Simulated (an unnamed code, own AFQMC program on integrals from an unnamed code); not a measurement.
# GeNH₂ (quartet): quantum Monte Carlo beside coupled cluster at distance Ge1–N2 = 2.046 Å, cc-pVDZ

Aim: compute GeNH₂ (quartet) with auxiliary-field quantum Monte Carlo on the same integrals as coupled cluster, and set the energies side by side.

Method: cc-pVDZ, frozen cores; program: unnamed code, Gaussian basis, and an in-house AFQMC program on its integrals; all values are calculated.

Plan: PBE (unrestricted); r2SCAN (unrestricted); PBE0 (unrestricted); B3LYP (unrestricted); wB97M-V (unrestricted); B2PLYP (unrestricted); CCSD(T) on ROHF; CCSDT(Q) on ROHF; Phaseless AFQMC, CISD trial on ROHF; Phaseless AFQMC, single-determinant trial on ROHF; Free-projection AFQMC, CISD trial on ROHF; CCSD(T) on UHF; CCSDT(Q) on UHF; Phaseless AFQMC, CISD trial on UHF; Phaseless AFQMC, single-determinant trial on UHF; Free-projection AFQMC, CISD trial on UHF.

## Step 1: The system

The geometry derives from a PBE0/def2-TZVP stationary point (not a proven minimum). One bond is set to the value named and the two fragments are kept rigid. No spin-orbit coupling is included. The filled d shell of Ge may be among the frozen orbitals whatever the setting's name suggests; the logs give the count.

4 atoms, charge 0, spin multiplicity 4.

Atoms are counted from 1 here; the program's logs count them from 0.

Bond lengths: Ge1–N2 2.046 Å, N2–H3 1.021 Å, N2–H4 1.021 Å. Angles: Ge1–N2–H3 125.6°, Ge1–N2–H4 125.6°, H3–N2–H4 108.9°.

## Step 2: PBE (unrestricted)

The input, in.yaml:

```yaml
crystal:
  periodic: [false, false, false]
  atoms:
    - {symbol: Ge, position_ang: [0.000000, 0.000000, 0.383245]}
    - {symbol: N, position_ang: [0.000000, 0.000000, -1.662755]}
    - {symbol: H, position_ang: [0.000000, 0.830871, -2.256671]}
    - {symbol: H, position_ang: [0.000000, -0.830871, -2.256671]}
basis:
  gaussian: {orbitals: cc-pVDZ}
magnetization: {spin_polarized: true, initial_magnetization: 3}
hamiltonian: {xc: {name: PBE}}
output: {orbitals: {seedname: orbitals}}
```

Launch:

```console
$ dft run in.yaml --threads 1 --pin off --events-out ev --progress --plain --max-ram 1382MiB
```

The program printed:

```text
Functional definition: PBE
  name "PBE"
  cite "Perdew, Burke & Ernzerhof, Phys. Rev. Lett. 77, 3865 (1996) doi:10.1103/PhysRevLett.77.3865"
  parent pbe
  parameter kappa = 0.804
  parameter beta = 0.06672455060314922
  exchange = pbe_x(kappa = kappa, mu = beta*pi^2/3)
  correlation = pbe_c(beta = beta)
553 factors; integrals over basis functions are off by at most 1.1e-3 eV
mean field evaluation 1: about -58017.4945 eV, gradient 4.1e1 eV
mean field evaluation 2: about -57969.9697 eV, gradient 8.5e1 eV
mean field evaluation 4: about -58022.0413 eV, gradient 2.2e1 eV
mean field evaluation 8: about -58025.4397 eV, gradient 2.1e-1 eV
mean field evaluation 16: about -58025.4386 eV, gradient 1.4e-5 eV
mean field evaluation 32: about -58025.4386 eV, gradient 5.4e-6 eV
mean field evaluation 64: about -58021.7907 eV, gradient 2.0e1 eV
mean field evaluation 96: about -58024.7033 eV, gradient 1.5e0 eV
mean field evaluation 128: about -58022.7961 eV, gradient 7.1e0 eV
mean field -58025.43864275 eV, -2132.3955390662 hartree, gradient 5.4e-6 eV, S^2 3.756124; 18 other end points of the search recorded, 0 dependent functions left out
reference -58025.43867061 eV, -2132.3955400901 hartree; 22, 19 occupied and 29, 32 virtual orbitals, 553 factors
Total energy: -58025.43867061 eV, -2132.3955400901 hartree
```

Wall time 11 s (1 thread of Intel Xeon Platinum 8375C at 2.90GHz (Ice Lake), shared host).

From the report: ⟨S²⟩ of the determinant 3.756 (pure quartet: 3.75).

## Step 3: r2SCAN (unrestricted)

in.yaml, as its differences from that of step 2:

```diff
@@ -10,3 +10,2 @@
 magnetization: {spin_polarized: true, initial_magnetization: 3}
-hamiltonian: {xc: {name: PBE}}
-output: {orbitals: {seedname: orbitals}}
+hamiltonian: {xc: {name: r2SCAN}}
```

Launched as before.

The program printed, cut to the lines that bear on the results:

```text
Functional definition: r2SCAN
  name "r2SCAN"
  cite "Furness, Kaplan, Ning, Perdew & Sun, J. Phys. Chem. Lett. 11, 8208 (2020) doi:10.1021/acs.jpclett.0c02405"
  cite "Furness, Kaplan, Ning, Perdew & Sun, J. Phys. Chem. Lett. 11, 9248 (2020) doi:10.1021/acs.jpclett.0c03077"
  parent r2scan
[...]
553 factors; integrals over basis functions are off by at most 1.1e-3 eV
[...]
mean field -58034.87368334 eV, -2132.7422704126 hartree, gradient 1.6e-5 eV, S^2 3.767751; 4 other end points of the search recorded, 0 dependent functions left out
reference -58034.87369249 eV, -2132.7422707487 hartree; 22, 19 occupied and 29, 32 virtual orbitals, 553 factors
Total energy: -58034.87369249 eV, -2132.7422707487 hartree
```

Run time: 6.5 s. Hardware: 1 thread of Intel Xeon Platinum 8375C at 2.90GHz (Ice Lake), shared host.

From the report: ⟨S²⟩ of the determinant 3.768 (pure quartet: 3.75).

## Step 4: PBE0 (unrestricted)

in.yaml, as its differences from that of step 3:

```diff
@@ -10,2 +10,3 @@
 magnetization: {spin_polarized: true, initial_magnetization: 3}
-hamiltonian: {xc: {name: r2SCAN}}
+hamiltonian: {xc: {name: PBE0}}
+output: {orbitals: {seedname: orbitals}}
```

Same command.

The program printed:

```text
Functional definition: PBE0
  name "PBE0"
  cite "Adamo & Barone, J. Chem. Phys. 110, 6158 (1999) doi:10.1063/1.478522"
  cite "Perdew, Burke & Ernzerhof, Phys. Rev. Lett. 77, 3865 (1996) doi:10.1103/PhysRevLett.77.3865"
  parent pbe
  parameter a = 0.25
  parameter kappa = 0.804
  parameter beta = 0.06672455060314922
  exchange = (1 - a)*pbe_x(kappa = kappa, mu = beta*pi^2/3) + a*exact_x
  correlation = pbe_c(beta = beta)
553 factors; integrals over basis functions are off by at most 1.1e-3 eV
mean field evaluation 1: about -58026.0468 eV, gradient 1.5e1 eV
mean field evaluation 2: about -58026.1205 eV, gradient 1.5e1 eV
mean field evaluation 4: about -58027.0662 eV, gradient 3.9e-1 eV
mean field evaluation 8: about -58027.1380 eV, gradient 2.5e-2 eV
mean field evaluation 16: about -58027.1380 eV, gradient 8.8e-5 eV
mean field -58027.13803808 eV, -2132.4579906927 hartree, gradient 2.5e-6 eV, S^2 3.760285; 1 other end points of the search recorded, 0 dependent functions left out
reference -58027.13805832 eV, -2132.4579914365 hartree; 22, 19 occupied and 29, 32 virtual orbitals, 553 factors
Total energy: -58027.13805832 eV, -2132.4579914365 hartree
```

Wall time 2.4 s (1 thread of Intel Xeon Platinum 8375C at 2.90GHz (Ice Lake), shared host).

From the report: ⟨S²⟩ of the determinant 3.760 (pure quartet: 3.75).

## Step 5: B3LYP (unrestricted)

in.yaml, as its differences from that of step 4:

```diff
@@ -10,3 +10,2 @@
 magnetization: {spin_polarized: true, initial_magnetization: 3}
-hamiltonian: {xc: {name: PBE0}}
-output: {orbitals: {seedname: orbitals}}
+hamiltonian: {xc: {name: B3LYP}}
```

The command is unchanged.

The program printed, cut to the lines that bear on the results:

```text
Functional definition: B3LYP
  name "B3LYP"
  cite "Stephens, Devlin, Chabalowski & Frisch, J. Phys. Chem. 98, 11623 (1994) doi:10.1021/j100096a001"
  cite "Becke, Phys. Rev. A 38, 3098 (1988) doi:10.1103/PhysRevA.38.3098"
  cite "Lee, Yang & Parr, Phys. Rev. B 37, 785 (1988) doi:10.1103/PhysRevB.37.785"
  cite "Vosko, Wilk & Nusair, Can. J. Phys. 58, 1200 (1980) doi:10.1139/p80-159"
[...]
553 factors; integrals over basis functions are off by at most 1.1e-3 eV
[...]
mean field -58037.21888644 eV, -2132.8284550369 hartree, gradient 3.1e-6 eV, S^2 3.757294; 1 other end points of the search recorded, 0 dependent functions left out
reference -58037.21906250 eV, -2132.8284615069 hartree; 22, 19 occupied and 29, 32 virtual orbitals, 553 factors
Total energy: -58037.21906250 eV, -2132.8284615069 hartree
```

It took 2.3 s on 1 thread of Intel Xeon Platinum 8375C at 2.90GHz (Ice Lake), shared host.

From the report: ⟨S²⟩ of the determinant 3.757 (pure quartet: 3.75).

## Step 6: wB97M-V (unrestricted)

in.yaml, as its differences from that of step 5:

```diff
@@ -10,2 +10,3 @@
 magnetization: {spin_polarized: true, initial_magnetization: 3}
-hamiltonian: {xc: {name: B3LYP}}
+hamiltonian: {xc: {name: wB97M-V}}
+output: {orbitals: {seedname: orbitals}}
```

The command is unchanged.

The program printed, cut to the lines that bear on the results:

```text
Functional definition: wB97M-V
  name "wB97M-V"
  cite "Mardirossian & Head-Gordon, J. Chem. Phys. 144, 214110 (2016) doi:10.1063/1.4952647"
  cite "Becke, J. Chem. Phys. 107, 8554 (1997) doi:10.1063/1.475007"
  cite "Vydrov & Van Voorhis, J. Chem. Phys. 133, 244103 (2010) doi:10.1063/1.3521275"
  # Of w^i u^j: cxij and so on, Table III.
[...]
  gx(w, u) = 1 - cx + cx01*u + cx10*w
  gss(w, u) = css00 + css04*u^4 + css10*w + css20*w^2 + css43*w^4*u^3
  gos(w, u) = cos00 + cos10*w + (cos20 + cos21*u)*w^2 + (cos60 + cos61*u)*w^6
[...]
      + integral(e_c_pw_mod_opposite_spin*gos(b97_w_opposite, b97_u_opposite)) + vv10(b, c)
553 factors; integrals over basis functions are off by at most 1.1e-3 eV
152 factors; integrals over basis functions are off by at most 3.9e-6 eV
[...]
mean field -58032.11760333 eV, -2132.6409863403 hartree, gradient 5.6e-5 eV, S^2 3.758299; 1 other end points of the search recorded, 0 dependent functions left out
reference -58032.11763233 eV, -2132.6409874059 hartree; 22, 19 occupied and 29, 32 virtual orbitals, 553 factors
Total energy: -58032.11763233 eV, -2132.6409874059 hartree
```

It took 7 s on 1 thread of Intel Xeon Platinum 8375C at 2.90GHz (Ice Lake), shared host.

From the report: ⟨S²⟩ of the determinant 3.758 (pure quartet: 3.75).

## Step 7: B2PLYP (unrestricted)

in.yaml, as its differences from that of step 6:

```diff
@@ -10,3 +10,3 @@
 magnetization: {spin_polarized: true, initial_magnetization: 3}
-hamiltonian: {xc: {name: wB97M-V}}
-output: {orbitals: {seedname: orbitals}}
+hamiltonian: {xc: {name: B2PLYP}}
+correlation: {electrons: outside_noble_gas}
```

Same command.

The program printed, cut to the lines that bear on the results:

```text
Functional definition: B2PLYP
  name "B2PLYP"
  cite "Grimme, J. Chem. Phys. 124, 034108 (2006) doi:10.1063/1.2148954"
  cite "Becke, Phys. Rev. A 38, 3098 (1988) doi:10.1103/PhysRevA.38.3098"
  cite "Lee, Yang & Parr, Phys. Rev. B 37, 785 (1988) doi:10.1103/PhysRevB.37.785"
[...]
553 factors; integrals over basis functions are off by at most 1.1e-3 eV
[...]
mean field -58021.35015427 eV, -2132.2452898857 hartree, gradient 1.8e-6 eV, S^2 3.765657; 2 other end points of the search recorded, 0 dependent functions left out
15 core orbitals not correlated: weight in the atoms' cores, before any rotation towards them, 0.997 or more for the frozen orbitals, at most 0.002 for the correlated occupied ones
reference -58021.35026271 eV, -2132.2452938708 hartree; 7, 4 occupied and 29, 32 virtual orbitals, 553 factors
second order -6.37387800 eV of doubles, -0.00000000 eV of singles
Total energy: -58023.07120977 eV, -2132.3085375087 hartree
```

Run time: 3.2 s. Hardware: 1 thread of Intel Xeon Platinum 8375C at 2.90GHz (Ice Lake), shared host.

From the report: ⟨S²⟩ of the determinant 3.766 (pure quartet: 3.75).

## Step 8: CCSD(T) on ROHF

in.yaml, as its differences from that of step 7:

```diff
@@ -9,4 +9,3 @@
   gaussian: {orbitals: cc-pVDZ}
-magnetization: {spin_polarized: true, initial_magnetization: 3}
-hamiltonian: {xc: {name: B2PLYP}}
-correlation: {electrons: outside_noble_gas}
+magnetization: {spin_polarized: false, initial_magnetization: 3}
+correlation: {method: ccsd_t, electrons: outside_noble_gas, hamiltonian_folder: ham}
```

The command is unchanged.

The program printed, cut to the lines that bear on the results:

```text
Functional definition: HF
  name "HF"
  cite "Fock, Z. Phys. 61, 126 (1930) doi:10.1007/BF01340294"
  parent pbe
[...]
553 factors; integrals over basis functions are off by at most 1.1e-3 eV
[...]
mean field -57983.46307943 eV, -2130.8529655660 hartree, gradient 7.2e-7 eV, S^2 3.750000; 13 other end points of the search recorded, 0 dependent functions left out
determinant -57983.46307943 eV, -2130.8529655660 hartree, with singles and doubles -57989.75885652 eV, -2131.0843311068 hartree
determinant -57982.37251330 eV, -2130.8128880003 hartree, with singles and doubles -57988.86650323 eV, -2131.0515377282 hartree
determinant -57980.88771395 eV, -2130.7583226303 hartree, with singles and doubles -57987.41393723 eV, -2130.9981569124 hartree
determinant -57980.66255322 eV, -2130.7500481261 hartree, with singles and doubles -57987.17153647 eV, -2130.9892488488 hartree
determinant -57979.31790267 eV, -2130.7006331298 hartree, with singles and doubles -57986.11210193 eV, -2130.9503153475 hartree
determinant -57978.79231058 eV, -2130.6813179770 hartree, with singles and doubles -57985.40288610 eV, -2130.9242521466 hartree
15 core orbitals not correlated: weight in the atoms' cores, before any rotation towards them, 0.998 or more for the frozen orbitals, at most 0.002 for the correlated occupied ones
reference -57983.46307943 eV, -2130.8529655660 hartree; 7, 4 occupied and 29, 32 virtual orbitals, 553 factors
second order -5.30534159 eV of doubles, -0.13147512 eV of singles
cycle   1  -6.29570665 eV  change    7.0e-5 eV  update   6.9e-4
[...]
cycle   6  -6.29601247 eV  change   -1.1e-5 eV  update   8.4e-6
perturbative correction -0.12854068 eV, -0.0047237827 hartree
Total energy: -57989.88763257 eV, -2131.0890635394 hartree
```

Run time: 9 s. Hardware: 1 thread of Intel Xeon Platinum 8375C at 2.90GHz (Ice Lake), shared host.

From the report: correlation -6.4246 eV; T1 0.018; largest double amplitude 0.05.

This run also writes the integrals to the folder ham.

## Step 9: CCSDT(Q) on ROHF

in.yaml, as its differences from that of step 8:

```diff
@@ -10,2 +10,2 @@
 magnetization: {spin_polarized: false, initial_magnetization: 3}
-correlation: {method: ccsd_t, electrons: outside_noble_gas, hamiltonian_folder: ham}
+correlation: {method: ccsdt_q, electrons: outside_noble_gas}
```

Same command.

The program printed, cut to the lines that bear on the results:

```text
Functional definition: HF
  name "HF"
  cite "Fock, Z. Phys. 61, 126 (1930) doi:10.1007/BF01340294"
  parent pbe
[...]
988 factors; integrals over basis functions are off by at most 2.3e-7 eV
[...]
mean field -57983.46318255 eV, -2130.8529693557 hartree, gradient 2.0e-6 eV, S^2 3.750000; 13 other end points of the search recorded, 0 dependent functions left out
[...]
determinant -57983.46318255 eV, -2130.8529693557 hartree, with singles and doubles -57989.75894819 eV, -2131.0843344756 hartree
determinant -57982.37262113 eV, -2130.8128919629 hartree, with singles and doubles -57988.86659493 eV, -2131.0515410982 hartree
determinant -57980.88781283 eV, -2130.7583262644 hartree, with singles and doubles -57987.41402447 eV, -2130.9981601185 hartree
determinant -57980.66265421 eV, -2130.7500518374 hartree, with singles and doubles -57987.17164045 eV, -2130.9892526697 hartree
determinant -57979.31800544 eV, -2130.7006369065 hartree, with singles and doubles -57986.11218755 eV, -2130.9503184940 hartree
determinant -57978.79242584 eV, -2130.6813222126 hartree, with singles and doubles -57985.40298492 eV, -2130.9242557781 hartree
15 core orbitals not correlated: weight in the atoms' cores, before any rotation towards them, 0.998 or more for the frozen orbitals, at most 0.002 for the correlated occupied ones
reference -57983.46318255 eV, -2130.8529693557 hartree; 7, 4 occupied and 29, 32 virtual orbitals, 988 factors
second order -5.30534787 eV of doubles, -0.13147462 eV of singles
cycle   1  -6.05713141 eV  change   -6.2e-1 eV  update   6.5e-2
[...]
cycle  18  -6.44507151 eV  change   -5.2e-7 eV  update   8.1e-7
perturbative correction -0.00901215 eV, -0.0003311905 hartree
Total energy: -57989.91726621 eV, -2131.0901525556 hartree
```

Wall time 24 s (1 thread of Intel Xeon Platinum 8375C at 2.90GHz (Ice Lake), shared host); peak memory 0.31 GiB.

From the report: correlation -6.4541 eV; T1 0.018; largest double amplitude 0.05.

## Step 10: Phaseless AFQMC, CISD trial on ROHF

It reads the integrals that the CCSD(T) run on this determinant wrote.

Launch:

```console
$ afqmc ham --method phaseless --trial cisd --walkers 60 --populations 1 --least-time 40 --time-step 0.005 --steps-per-block 50 --equilibration-blocks 28 --max-blocks 300 --target-error 0.0004 --factor-cut 1e-05 --start spin_pure --seed 9421 --release-times 0.24,0.51,0.99,1.62,2.4 --release-step 0.03 --release-every 4 --taylor-order 6
```

The program printed:

```text
orbitals 36  electrons 7 4  factors 282 of 553
reference energy -2130.85296557 Eh
CCSD correlation -0.23137361 Eh in 12 cycles, weight of the determinant in the CISD state 0.8951
energy of the start -2131.084333 Eh
 block  time / (1/Eh)  mean weight  energy / Eh
     1     0.250  1.0006  -2131.081433
     2     0.500  1.0009  -2131.081939
     3     0.750  0.9986  -2131.083473
     4     1.000  0.9993  -2131.083711
     5     1.250  0.9982  -2131.086998
     6     1.500  0.9998  -2131.084878
     7     1.750  1.0029  -2131.090001
     8     2.000  1.0025  -2131.091890
     9     2.250  0.9997  -2131.090074
    10     2.500  0.9985  -2131.092109
    13     3.250  0.9985  -2131.088889
    17     4.250  0.9989  -2131.088658
    21     5.250  1.0009  -2131.092153
    25     6.250  0.9969  -2131.084508
    29     7.250  0.9990  -2131.099006
    33     8.250  1.0016  -2131.090136
    37     9.250  1.0016  -2131.087247
    41    10.250  1.0025  -2131.084942
    45    11.250  0.9991  -2131.094762
    49    12.250  0.9996  -2131.085776
    53    13.250  1.0002  -2131.091135
    57    14.250  1.0011  -2131.098748
    61    15.250  0.9993  -2131.086509
    65    16.250  0.9974  -2131.087570
    69    17.250  0.9988  -2131.084563
    73    18.250  0.9999  -2131.093078
    77    19.250  0.9982  -2131.090472
    81    20.250  0.9976  -2131.088915
    85    21.250  1.0016  -2131.087778
    89    22.250  1.0009  -2131.083891
    93    23.250  0.9991  -2131.091390
    97    24.250  1.0008  -2131.092869
   101    25.250  0.9974  -2131.089511
   105    26.250  0.9975  -2131.090692
   109    27.250  0.9993  -2131.092238
   113    28.250  1.0006  -2131.093718
   117    29.250  1.0019  -2131.085278
   121    30.250  0.9999  -2131.091067
   125    31.250  1.0026  -2131.088402
   129    32.250  1.0009  -2131.094654
   133    33.250  0.9977  -2131.086061
   137    34.250  1.0011  -2131.087747
   141    35.250  1.0007  -2131.091304
   145    36.250  1.0016  -2131.089912
   149    37.250  0.9994  -2131.088015
   153    38.250  0.9988  -2131.095085
   157    39.250  0.9949  -2131.089581
   161    40.250  1.0016  -2131.092258
   165    41.250  0.9989  -2131.086933
   169    42.250  1.0004  -2131.092505
   173    43.250  1.0006  -2131.089770
   177    44.250  0.9999  -2131.087534
   181    45.250  1.0025  -2131.090527
   185    46.250  1.0013  -2131.088350
blocks merged  error / Eh  count
     1  0.000260  160
     2  0.000304  80
     4  0.000337  40
     8  0.000353  20
    16  0.000386  10
released: time / (1/Eh)  energy / Eh  error  mean overlap
  0.24  -2131.089903  0.000429  1.0032
  0.51  -2131.090056  0.000363  1.0009
  0.99  -2131.090155  0.000351  0.9897
  1.62  -2131.089550  0.000429  0.9905
  2.40  -2131.090347  0.000450  1.0000
energy -2131.090047 +/- 0.000353 Eh
```

Energy -57989.9144 ± 0.0096 eV. Caveats: constraint bias not in the error.

## Step 11: Phaseless AFQMC, single-determinant trial on ROHF

It reads the integrals that the CCSD(T) run on this determinant wrote.

Launch:

```console
$ afqmc ham --method phaseless --trial hf --walkers 120 --populations 1 --least-time 40 --time-step 0.005 --steps-per-block 20 --equilibration-blocks 112 --max-blocks 600 --target-error 0.0012000000000000001 --factor-cut 1e-05 --start spin_pure --seed 2943 --taylor-order 6
```

The program printed:

```text
orbitals 36  electrons 7 4  factors 282 of 553
reference energy -2130.85296557 Eh
CCSD correlation -0.23137361 Eh in 12 cycles, weight of the determinant in the CISD state 0.8951
energy of the start -2130.852993 Eh
 block  time / (1/Eh)  mean weight  energy / Eh
     1     0.100  0.9995  -2130.904318
     2     0.200  1.0024  -2130.950004
     3     0.300  1.0034  -2130.975785
     4     0.400  1.0021  -2131.004492
     5     0.500  1.0033  -2131.012717
     6     0.600  0.9995  -2131.007176
     7     0.700  1.0008  -2131.013183
     8     0.800  1.0006  -2131.015412
     9     0.900  1.0028  -2131.042120
    10     1.000  1.0024  -2131.067467
    18     1.800  1.0009  -2131.064711
    35     3.500  0.9992  -2131.076660
    52     5.200  1.0006  -2131.102114
    69     6.900  0.9982  -2131.077414
    86     8.600  1.0012  -2131.072938
   103    10.300  1.0021  -2131.103544
   120    12.000  0.9999  -2131.129051
   137    13.700  1.0011  -2131.110656
   154    15.400  1.0009  -2131.075683
   171    17.100  1.0004  -2131.084201
   188    18.800  1.0003  -2131.083573
   205    20.500  0.9990  -2131.126218
   222    22.200  0.9993  -2131.063037
   239    23.900  1.0009  -2131.090823
   256    25.600  0.9996  -2131.065844
   273    27.300  1.0009  -2131.095919
   290    29.000  0.9996  -2131.081590
   307    30.700  1.0012  -2131.102421
   324    32.400  0.9993  -2131.083748
   341    34.100  1.0004  -2131.079440
   358    35.800  0.9987  -2131.092350
   375    37.500  1.0000  -2131.078415
   392    39.200  1.0010  -2131.099802
   409    40.900  0.9986  -2131.086004
   426    42.600  0.9989  -2131.094949
   443    44.300  0.9988  -2131.064955
   460    46.000  1.0010  -2131.085558
   477    47.700  1.0018  -2131.082726
   494    49.400  1.0010  -2131.091896
   511    51.100  0.9991  -2131.138304
   528    52.800  1.0006  -2131.049608
   545    54.500  1.0020  -2131.103574
   562    56.200  0.9998  -2131.106072
   579    57.900  1.0005  -2131.087657
   596    59.600  0.9990  -2131.073153
   613    61.300  1.0008  -2131.078422
   630    63.000  1.0008  -2131.087853
   647    64.700  1.0007  -2131.078054
   664    66.400  1.0016  -2131.085938
   681    68.100  1.0008  -2131.061145
   698    69.800  0.9999  -2131.077812
blocks merged  error / Eh  count
     1  0.000774  600
     2  0.001020  300
     4  0.001326  150
     8  0.001652  75
    16  0.002074  37
    32  0.002451  18
    64  0.002843  9
energy -2131.085895 +/- 0.002451 Eh
```

Hardware: 1 thread of Intel Xeon Platinum 8375C at 2.90GHz (Ice Lake), shared host.

Energy -57989.8014 ± 0.0667 eV. The run doesn't count as converged. Caveats: constraint bias not in the error; halves of the run differ; error above the target.

(Continued in part 2 of 2.)
